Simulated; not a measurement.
# Re: response to strain

Re is deformed so: equal xx and yy strain of +1 %. What stress and forces result, by LAPW, PAW and all-electron datasets made for the crystal?

Method: DFT PBE, scalar-relativistic.

### 1 The starting structure

It takes space group Fm-3m (No. 225, cubic). Conventional cell: a = 3.950 Å, b = 3.950 Å, c = 3.950 Å, α = 90.00°, β = 90.00°, γ = 90.00°. Re (site symmetry m-3m) is surrounded by 12 Re at 2.79 Å.

As a file:

```cif
data_structure
_symmetry_space_group_name_H-M 'Fm-3m'
_symmetry_Int_Tables_number 225
_cell_length_a 3.9500
_cell_length_b 3.9500
_cell_length_c 3.9500
_cell_angle_alpha 90.000
_cell_angle_beta 90.000
_cell_angle_gamma 90.000
_cell_volume 61.63
loop_
_atom_site_label
_atom_site_type_symbol
_atom_site_symmetry_multiplicity
_atom_site_Wyckoff_symbol
_atom_site_fract_x
_atom_site_fract_y
_atom_site_fract_z
_atom_site_occupancy
Re1 Re 4 a 0.00000 0.00000 0.00000 1
```

The file gives the conventional cell by its symmetry; the runs use the cell typed in the input.

### 2 The deformed structure

Space group Fm-3m before, I4/mmm after.

### 3 Full-potential LAPW

Input file input.yaml:

```yaml
crystal:
  lattice:
    - [0.0, 1.99475, 1.975]
    - [1.99475, 0.0, 1.975]
    - [1.99475, 1.99475, 0.0]
  atoms:
    - { symbol: Re, position: [0.0, 0.0, 0.0] }
kpoints:
  mp_grid: { grid: [14, 14, 14] }
  band_path:
    path:
      - [0.0, 0.0, 0.0]
      - [0.0, 0.5, 0.5]
      - [0.25, 0.75, 0.5]
      - [0.0, 0.5, 0.0]
      - [0.0, 0.0, 0.0]
      - [0.5, 0.5, 0.0]
      - [0.3775125, 0.6224875, 0.0]
      - [-0.3775125, 0.3775125, 0.0]
      - [0.0, 0.0, 0.0]
    npoints: 5
scf:
  occupations: { method: fermi_dirac, width: 0.03 }
hamiltonian:
  xc: pbe
  pseudopotentials: { kind: all_electron, lapw: { basis_error: 0.001 } }
output:
  forces: true
  stress: true
  eigenvalues: true
```

Command:

```bash
$ dft run input.yaml --threads 1 --pin off --max-ram 3072MiB --backend cpu --events-out ev --progress --plain --runs-dir out
```

The program printed:

```text
LAPW: plane waves up to 8.319 Å⁻¹, error target 1.0e-3 eV per atom; small_component_spin mean_spin; Re in spheres of 1.404 Å, 39 of its electrons in bands, Dirac shells []
Engine: dft
Pseudopotentials: kind: all_electron
Pseudopotential: Re, LAPW, valence charge 39, Koelling and Harmon's equation, gaussian nucleus
Functional definition: PBE
  parameter kappa = 0.804
  parameter beta = 0.06672455060314922
  exchange = pbe_x(kappa = kappa, mu = beta*pi^2/3)
  correlation = pbe_c(beta = beta)
Crystal: 1 atoms, lattice volume = 15.717 Å³
Basis set: ecut = 263.6635550954709 eV, 169 PW (Γ), exchange–correlation at level 2
Bands: 24, of which v1, the nominal top of the filled ones, is band 20 counted from 1 (19 counted from 0)
Symmetry: 16 space group operations
Space group: I4/mmm (ITA 139), of the structure as read, at distance tolerance 2.5e-5 Å
k-points: 244 of 2744
Non-local potential: Re, projectors of the file, none
Initial density: superposition of atomic densities (chi_scale 0.1, normalization cell)
Initial wavefunctions: plane waves of lowest kinetic energy (no species holds an atomic orbital)
Functional: x = pbe(κ = 0.804, μ = 0.2195149727645171), c = pbe(β = 0.06672455060314922)
iter 1 solved again at ethr=1.73e-4 eV; its pass at ethr=1.00e-1 eV (dr2=6.76e-2 eV) is discarded
SCF iter   1: F=—  HF=-454153.063125 eV  |F-HF|=—  |Δ(HF+E_count)|=         —  Δρ=2.98e-2  dr2=6.81e-2  ethr=1.73e-4  ⟨swp⟩=2.9  Hψ=37068  notcnv=0
preconditioner: auto → Kerker (q_TF=auto, 3.174 Å⁻¹)  [metal: Δε(μ)=0.006 eV  Ē_g=36.187 eV  σ=0.030 eV  W_gap=0.05  n_scr=12 (ndim 8)  ℏωp=48.7 eV  f_vac=0.000  D(μ)=1.50/eV (n_scr^D=14)]
SCF iter   2: F=—  HF=-454152.870616 eV  |F-HF|=—  |Δ(HF+E_count)|=   1.93e-1  Δρ=1.36e-2  dr2=1.77e-2  ethr=1.73e-4  ⟨swp⟩=2.3  Hψ=18178  notcnv=0  defer=1
SCF iter   3: F=—  HF=-454152.860394 eV  |F-HF|=—  |Δ(HF+E_count)|=   1.02e-2  Δρ=8.84e-3  dr2=8.49e-3  ethr=4.53e-5  ⟨swp⟩=2.0  Hψ=17015  notcnv=0
SCF iter   4: F=—  HF=-454152.858489 eV  |F-HF|=—  |Δ(HF+E_count)|=         —  Δρ=4.99e-3  dr2=3.14e-3  ethr=2.18e-5  ⟨swp⟩=2.0  Hψ=17033  notcnv=0
the basis was enlarged: its passes take 270.8 KiB over the memory plan, 1 of 1 planned eigensolver slots
iter 5 solved again at ethr=7.41e-7 eV; its pass at ethr=8.05e-6 eV (dr2=2.89e-4 eV) is discarded
SCF iter   5: F=—  HF=-454152.858626 eV  |F-HF|=—  |Δ(HF+E_count)|=   1.37e-4  Δρ=1.38e-3  dr2=2.88e-4  ethr=7.41e-7  ⟨swp⟩=2.0  Hψ=28914  notcnv=0
SCF iter   6: F=—  HF=-454152.858661 eV  |F-HF|=—  |Δ(HF+E_count)|=   3.55e-5  Δρ=2.98e-4  dr2=1.13e-5  ethr=7.39e-7  ⟨swp⟩=2.0  Hψ=17014  notcnv=0
SCF iter   7: F=—  HF=-454152.858661 eV  |F-HF|=—  |Δ(HF+E_count)|=   7.47e-8  Δρ=8.25e-5  dr2=1.12e-6  ethr=2.91e-8  ⟨swp⟩=2.0  Hψ=17014  notcnv=0
SCF iter   8: F=-454152.858661 eV  HF=-454152.858661 eV  |F-HF|=5.65e-9  |Δ(HF+E_count)|=   1.51e-7  Δρ=1.97e-5  dr2=4.93e-8  ethr=2.88e-9  ⟨swp⟩=2.0  Hψ=17015  notcnv=0
SCF 1 converged in 8 iterations: F = -454152.858661 eV  dr2 = 4.93e-8
NSCF: frozen V_eff on 41 k-points
SCF converged after 8 iterations
Free energy (F): -454152.858661 eV
Harris-Foulkes:  -454152.858661 eV  (|F-HF|=5.65e-9)
Internal energy: -454152.854533 eV  (E = F + TS)
E sigma→0 (E₀):  -454152.856597 eV
Entropy (-TS):   -0.004128 eV (-4.128 meV/atom)
Fermi energy:    28.830582 eV
--- Per-component energies (eV) ---
  E_band       = -2328.779759
  E_kinetic    = 510334.217196
  E_xc         = -9043.965994
  E_electrostatic = -955443.105734  (all electrons and nuclei)
  E_smearing   = -0.004128  (= −TS)
  E_closure    = 0.000000  (closes the sum)
  E_atoms      = -454141.422780  (free atoms, spherical and without spin; not in F)
  Σ components = -454152.858661   (vs F -454152.858661, Δ=0.00e0)
  Basis errors (estimates in eV, not in F): energy 2.2e-4 per atom: plane waves 1.8e-4 (9.4e-5 summed), levels above the bands 1.1e-173, relativity 7.6e-8, radial functions 3.6e-5, core shells 5.7e-7; eigenvalues (radial functions only) 4.0e-6; not estimated: angular momenta, meshes, grids; target (lapw.basis_error) 1.0e-3; muffin-tin radii Re 1.404 Å
--- Forces (eV/Å), atoms counted from 1 ---
  atom   1  Re     0.00000000     0.00000000    -0.00000000
  max |Σ_I F_I| component: 5.24e-32 eV/Å
--- Stress (GPa, compression-positive) ---
      -15.685329       0.000000      -0.000000
        0.000000     -15.685329      -0.000000
       -0.000000      -0.000000     -13.978613
  P = ⅓ Tr σ = -15.1164 GPa (-151.164 kbar)
--- Band table (eV; the first three rows and the last of 244) ---
  k-point 0: bands = ["-221.0228", "-221.0185", "-221.0036", "-221.0036", "-221.0022", "-51.2373", "-12.6056", "-12.6056", "-12.6047", "-8.4111", "-8.4089", "-8.4089", "-8.3950", "-8.3792", "-8.3792", "-8.3776", "19.1608", "27.0653", "27.0653", "27.2014", "29.9226", "30.1005", "41.8589", "46.9801"]
  k-point 1: bands = ["-221.0228", "-221.0185", "-221.0036", "-221.0036", "-221.0022", "-51.2330", "-12.6562", "-12.6127", "-12.6113", "-8.4109", "-8.4087", "-8.4083", "-8.3943", "-8.3804", "-8.3798", "-8.3782", "19.3827", "26.9514", "27.1655", "27.2682", "29.8480", "30.0171", "42.2781", "46.1311"]
  k-point 2: bands = ["-221.0228", "-221.0185", "-221.0036", "-221.0036", "-221.0022", "-51.2211", "-12.7971", "-12.6323", "-12.6291", "-8.4108", "-8.4077", "-8.4069", "-8.3920", "-8.3834", "-8.3825", "-8.3784", "20.0088", "26.6157", "27.3933", "27.4943", "29.7320", "29.8708", "43.2824", "44.6167"]
  k-point 243: bands = ["-221.0228", "-221.0185", "-221.0036", "-221.0036", "-221.0022", "-51.1194", "-13.5230", "-12.9741", "-12.9741", "-8.4044", "-8.4032", "-8.3989", "-8.3989", "-8.3935", "-8.3935", "-8.3738", "22.5747", "23.3826", "31.4804", "32.2740", "33.0060", "33.0060", "40.2461", "40.2461"]
```

Wall time 29 s (1 thread of Arm Neoverse V1, shared host); peak memory 0.45 GiB.

This run gives: pressure -15.12 GPa; no gap.

### 4 PAW on the default files

Input file input.yaml:

```yaml
crystal:
  lattice:
    - [0.0, 1.99475, 1.975]
    - [1.99475, 0.0, 1.975]
    - [1.99475, 1.99475, 0.0]
  atoms:
    - { symbol: Re, position: [0.0, 0.0, 0.0] }
kpoints:
  mp_grid: { grid: [14, 14, 14] }
scf:
  occupations: { method: fermi_dirac, width: 0.03 }
hamiltonian:
  xc: pbe
  pseudopotentials: { kind: paw }
output:
  forces: true
  stress: true
  eigenvalues: true
  efg: { contact_densities: true }
  write_density: true
  write_potential: true
  elf: true
  volumetric_format: npy
```

Command:

```bash
$ dft run input.yaml --threads 1 --pin off --max-ram 3072MiB --backend cpu --events-out ev --progress --plain --runs-dir out
```

The program printed:

```text
Re: output.efg is read without spin–orbit coupling, which moves field gradients at and beside such atoms by some per cent and up to a factor of two; PAW files take it under magnetization.noncollinear and magnetization.spin_orbit
[... 1 set-up line as earlier in the session ...]
Pseudopotentials: kind: paw
Pseudopotential: Re, paw, valence charge 15, recommended cutoff 420 eV (normal)
[... 5 set-up lines as earlier in the session ...]
Crystal: 1 atoms, lattice volume = 15.717 Å³
Basis set: ecut = 420 eV, 323 PW (Γ), exchange–correlation on 40×40×40 points (8 copies of the dense FFT grid, shifted against one another)
Bands: 12, of which v1, the nominal top of the filled ones, is band 8 counted from 1 (7 counted from 0)
[... 2 set-up lines as earlier in the session ...]
k-points: 244 of 2744
Non-local potential: Re, projectors of the file, l = 0: 3, l = 1: 2, l = 2: 2, l = 3: 1
PAW form: soft (Blöchl's): semilocal exchange-correlation on the pseudo side does not see the compensation charge
PAW one-centre angular grid: Re, 590 points (default); XC on 64 Gauss nodes
Initial density: superposition of atomic densities (neutral atoms: chi_scale 0, normalization atom), corrected by the library's trained network
Initial wavefunctions: pseudopotential atomic-orbital guess
[... 1 set-up line as earlier in the session ...]
SCF iter   1: F=—  HF=-10867.971138 eV  |F-HF|=—  |Δ(HF+E_count)|=         —  Δρ=6.67e-3  dr2=1.90e-3  ethr=1.77e-3  ⟨swp⟩=5.5  Hψ=15879  notcnv=0
preconditioner: auto → none  [metal: Δε(μ)=0.007 eV  Ē_g=10.719 eV  σ=0.030 eV  W_gap=0.06  n_scr=0 (ndim 8)  ℏωp=24.8 eV  f_vac=0.000  D(μ)=1.43/eV (n_scr^D=14)]
SCF iter   2: F=—  HF=-10867.971807 eV  |F-HF|=—  |Δ(HF+E_count)|=   6.69e-4  Δρ=3.28e-3  dr2=3.63e-4  ethr=1.27e-5  ⟨swp⟩=2.1  Hψ=6150  notcnv=0  defer=25
SCF iter   3: F=—  HF=-10867.972104 eV  |F-HF|=—  |Δ(HF+E_count)|=   2.97e-4  Δρ=5.30e-4  dr2=1.44e-5  ethr=2.42e-6  ⟨swp⟩=1.1  Hψ=2919  notcnv=0  defer=25
SCF iter   4: F=—  HF=-10867.972109 eV  |F-HF|=—  |Δ(HF+E_count)|=   5.51e-6  Δρ=4.39e-5  dr2=8.78e-8  ethr=9.58e-8  ⟨swp⟩=2.6  Hψ=4250  notcnv=0  defer=25
iter 5 did not close the SCF: its close was put off for the readings that it lacked (scf_convergence_deferred on its scf_iter line)
SCF iter   5: F=-10867.972109 eV  HF=-10867.972109 eV  |F-HF|=2.40e-8  |Δ(HF+E_count)|=  1.76e-10  Δρ=2.28e-5  dr2=3.60e-8  ethr=5.86e-10  ⟨swp⟩=2.0  Hψ=4691  notcnv=0  defer=25
SCF iter   6: F=-10867.972109 eV  HF=-10867.972109 eV  |F-HF|=2.13e-9  |Δ(HF+E_count)|=   1.40e-8  Δρ=6.91e-6  dr2=3.26e-9  ethr=2.40e-10  ⟨swp⟩=5.5  Hψ=15128  notcnv=0
SCF 1 converged in 6 iterations: F = -10867.972109 eV  dr2 = 3.26e-9
SCF converged after 6 iterations
Free energy (F): -10867.972109 eV
Harris-Foulkes:  -10867.972109 eV  (|F-HF|=2.13e-9)
Internal energy: -10867.967983 eV  (E = F + TS)
E sigma→0 (E₀):  -10867.970046 eV
Entropy (-TS):   -0.004126 eV (-4.126 meV/atom)
Fermi energy:    22.444107 eV
--- Per-component energies (eV) ---
  E_band       = -96.906244
  E_kinetic    = 537.601438
  E_local      = -811.944048  (includes V_loc(G=0)·N_el)
  E_nonlocal   = 48.600426
  E_hartree    = 287.249715
  E_xc         = -402.792655
  E_vxc        = -302.533114  (∫ρ·V_xc dr)
  E_paw        = -8658.789917  (= ΣΔE_a)
  E_vpaw       = -143.129024  (= ΣTr[D̂ρ^β])
  E_aug_tail   = -0.000075  (compensation charges beyond the density's cutoff)
  E_ewald      = -1867.892869
  E_smearing   = -0.004126  (= −TS)
  E_closure    = 0.000000  (closes the sum)
  Σ components = -10867.972109   (vs F -10867.972109, Δ=0.00e0)
--- Forces (eV/Å), atoms counted from 1 ---
  atom   1  Re    -0.00000000    -0.00000000     0.00000000
  max |Σ_I F_I| component: 3.94e-31 eV/Å
--- Stress (GPa, compression-positive) ---
      -15.808067       0.000000      -0.000000
        0.000000     -15.808067      -0.000000
       -0.000000      -0.000000     -14.107405
  P = ⅓ Tr σ = -15.2412 GPa (-152.412 kbar)
--- PAW observables at the nuclei: V_zz in 10²¹ V/m², potentials from the cell's mean, atoms counted from 1 ---
  atom   1  Re V_zz =    +1.280948   η = 0.0000   by run symmetry: allowed
            electrostatic potential = -15141.717528 V   contact ρ = 9543514.765038 e/Å³
--- Band table (eV; the first three rows and the last of 244) ---
  k-point 0: bands = ["-57.6182", "-18.9888", "-18.9888", "-18.9879", "12.7758", "20.6787", "20.6787", "20.8149", "23.5358", "23.7135", "35.4762", "40.5976"]
  k-point 1: bands = ["-57.6139", "-19.0393", "-18.9958", "-18.9946", "12.9978", "20.5647", "20.7788", "20.8817", "23.4612", "23.6301", "35.8955", "39.7489"]
  k-point 2: bands = ["-57.6019", "-19.1803", "-19.0154", "-19.0123", "13.6241", "20.2290", "21.0066", "21.1077", "23.3452", "23.4839", "36.8998", "38.2341"]
  k-point 243: bands = ["-57.5003", "-19.9061", "-19.3558", "-19.3558", "16.1883", "16.9958", "25.0964", "25.8868", "26.6186", "26.6186", "33.8626", "33.8626"]
```

Run time: 4.9 s. Hardware: 1 thread of Arm Neoverse V1, shared host; peak memory 0.37 GiB.

Read from it: pressure -15.24 GPa; no gap; Vzz Re 1.28 (η = 0.00) (10²¹ V/m²).

The fields are shown in the conventional cell of this run's space group, carried over from its grid by interpolation.

Density in a lattice plane of the grid's cell (edges 2.82 and 3.95 Å, at 0.000 of the third edge), which holds Re.

Ten even steps from ' ' (0.19 e/Å³) to '@' (6.86 e/Å³):
```
@@@@@@##==::..          ..::==##@@@@
@@%%##++--..              ..--++##%%
++++==--..                  ..--==++
::::....                      ....::
                                    
                                    
                                    
                                    
                                    
                                    
                                    
                                    
                                    
                                    
                                    
::::....                      ....::
++++==--..                  ..--==++
@@%%##++--..              ..--++##%%
@@@@@@##==::..          ..::==##@@@@
@@@@@@%%++::..          ..::++%%@@@@
```
Columns run along the first of these edges and rows up along the second, over one cell in 18 and 20 even steps from the bottom left corner. Atoms in the plane (fractional): Re at (0.00, 0.00).

ELF in the same plane.

Ten even steps from ' ' (0.20) to '@' (0.72):
```
==**%%@@%%++::..::--::..::++%%@@%%**
@@@@@@@@##--....::--::....--##@@@@@@
@@@@%%**==::..::--==--::..::==**%%@@
++==--::....::--======--::....::--==
        ..::--==========--::..      
      ..::--==============--::..    
  ....::----==============----::....
....::::----------------------::::..
......::::------------------::::....
......::::::--------------::::::....
......::::------------------::::....
....::::----------------------::::..
  ....::----==============----::....
      ..::--==============--::..    
        ..::--==========--::..      
++==--::....::--======--::....::--==
@@@@%%**==::..::--==--::..::==**%%@@
@@@@@@@@##--....::--::....--##@@@@@@
==**%%@@%%++::..::--::..::++%%@@%%**
  --##@@@@**::..::--::..::**@@@@##--
```
Columns run along the first of these edges and rows up along the second, over one cell in 18 and 20 even steps from the bottom left corner. Atoms in the plane (fractional): Re at (0.00, 0.00).

Both are smooth fields of the valence electrons: close to the nuclei they are not physical.

(Part 1 of 2 ends here.)
